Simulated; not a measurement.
What does this script print? It uses the Python package of the program (0.2.0).

Input file `input.yaml`:
```yaml
crystal:
  lattice:
    - [15.948873, 0.0, 0.0]
    - [0.0, 2.838389, 2.833706]
    - [0.0, -2.838389, 2.833706]
  atoms:
    - { symbol: Ba, position: [0.349051, 0.500816, 0.500816] }
    - { symbol: Ba, position: [0.650949, 0.500816, 0.500816] }
    - { symbol: Nb, position: [0.5, 0.987523, 0.987523] }
    - { symbol: Cu, position: [0.222143, 0.999945, 0.999945] }
    - { symbol: Cu, position: [0.777857, 0.999945, 0.999945] }
    - { symbol: Pb, position: [0.119035, 0.499899, 0.499899] }
    - { symbol: Pb, position: [0.880965, 0.499899, 0.499899] }
    - { symbol: Cl, position: [0.0, 0.99977, 0.99977] }
    - { symbol: O, position: [0.211043, 0.999347, 0.499793] }
    - { symbol: O, position: [0.211043, 0.499793, 0.999347] }
    - { symbol: O, position: [0.788957, 0.999347, 0.499793] }
    - { symbol: O, position: [0.788957, 0.499793, 0.999347] }
    - { symbol: O, position: [0.374729, 0.993448, 0.993448] }
    - { symbol: O, position: [0.625271, 0.993448, 0.993448] }
    - { symbol: O, position: [0.5, 0.954638, 0.478571] }
    - { symbol: O, position: [0.5, 0.478571, 0.954638] }
kpoints:
  mp_grid: { kspacing: 0.4 }
hamiltonian:
  xc: pbesol
scf:
  occupations: { method: fixed }
basis:
  ecutwfc: "38 Ry"
output:
  forces: true
  stress: true
  eigenvalues: true
```

The script, `ba2nbcu2pb2clo8.py`:
```python
import dft as az


def main() -> None:
    job = az.Calculation.from_yaml("input.yaml")
    print(job.to_python())


if __name__ == "__main__":
    main()
```

```console
$ python ba2nbcu2pb2clo8.py
(
    az.Lattice.of(((15.948873, 0.0, 0.0), (0.0, 2.838389, 2.833706), (0.0, -2.838389, 2.833706)))
    .atom("Ba", (0.349051, 0.500816, 0.500816))
    .atom("Ba", (0.650949, 0.500816, 0.500816))
    .atom("Nb", (0.5, 0.987523, 0.987523))
    .atom("Cu", (0.222143, 0.999945, 0.999945))
    .atom("Cu", (0.777857, 0.999945, 0.999945))
    .atom("Pb", (0.119035, 0.499899, 0.499899))
    .atom("Pb", (0.880965, 0.499899, 0.499899))
    .atom("Cl", (0.0, 0.99977, 0.99977))
    .atom("O", (0.211043, 0.999347, 0.499793))
    .atom("O", (0.211043, 0.499793, 0.999347))
    .atom("O", (0.788957, 0.999347, 0.499793))
    .atom("O", (0.788957, 0.499793, 0.999347))
    .atom("O", (0.374729, 0.993448, 0.993448))
    .atom("O", (0.625271, 0.993448, 0.993448))
    .atom("O", (0.5, 0.954638, 0.478571))
    .atom("O", (0.5, 0.478571, 0.954638))
    .calculation()
    .basis(cutoff=517.016338673772)
    .kpoints(spacing=0.4)
    .functional("pbesol")
    .occupations(method="fixed")
    .forces()
    .stress()
    .band_table(publish=True)
)
```

The input is only written out: it wasn't run, and its settings aren't tested. The structure comes from a database and needn't be a stable phase.

Run time: the run behind this (16 atoms in its input) took 0.4 s (wall time) on one thread of Arm Neoverse V1. The host was shared, and the program was a development build.
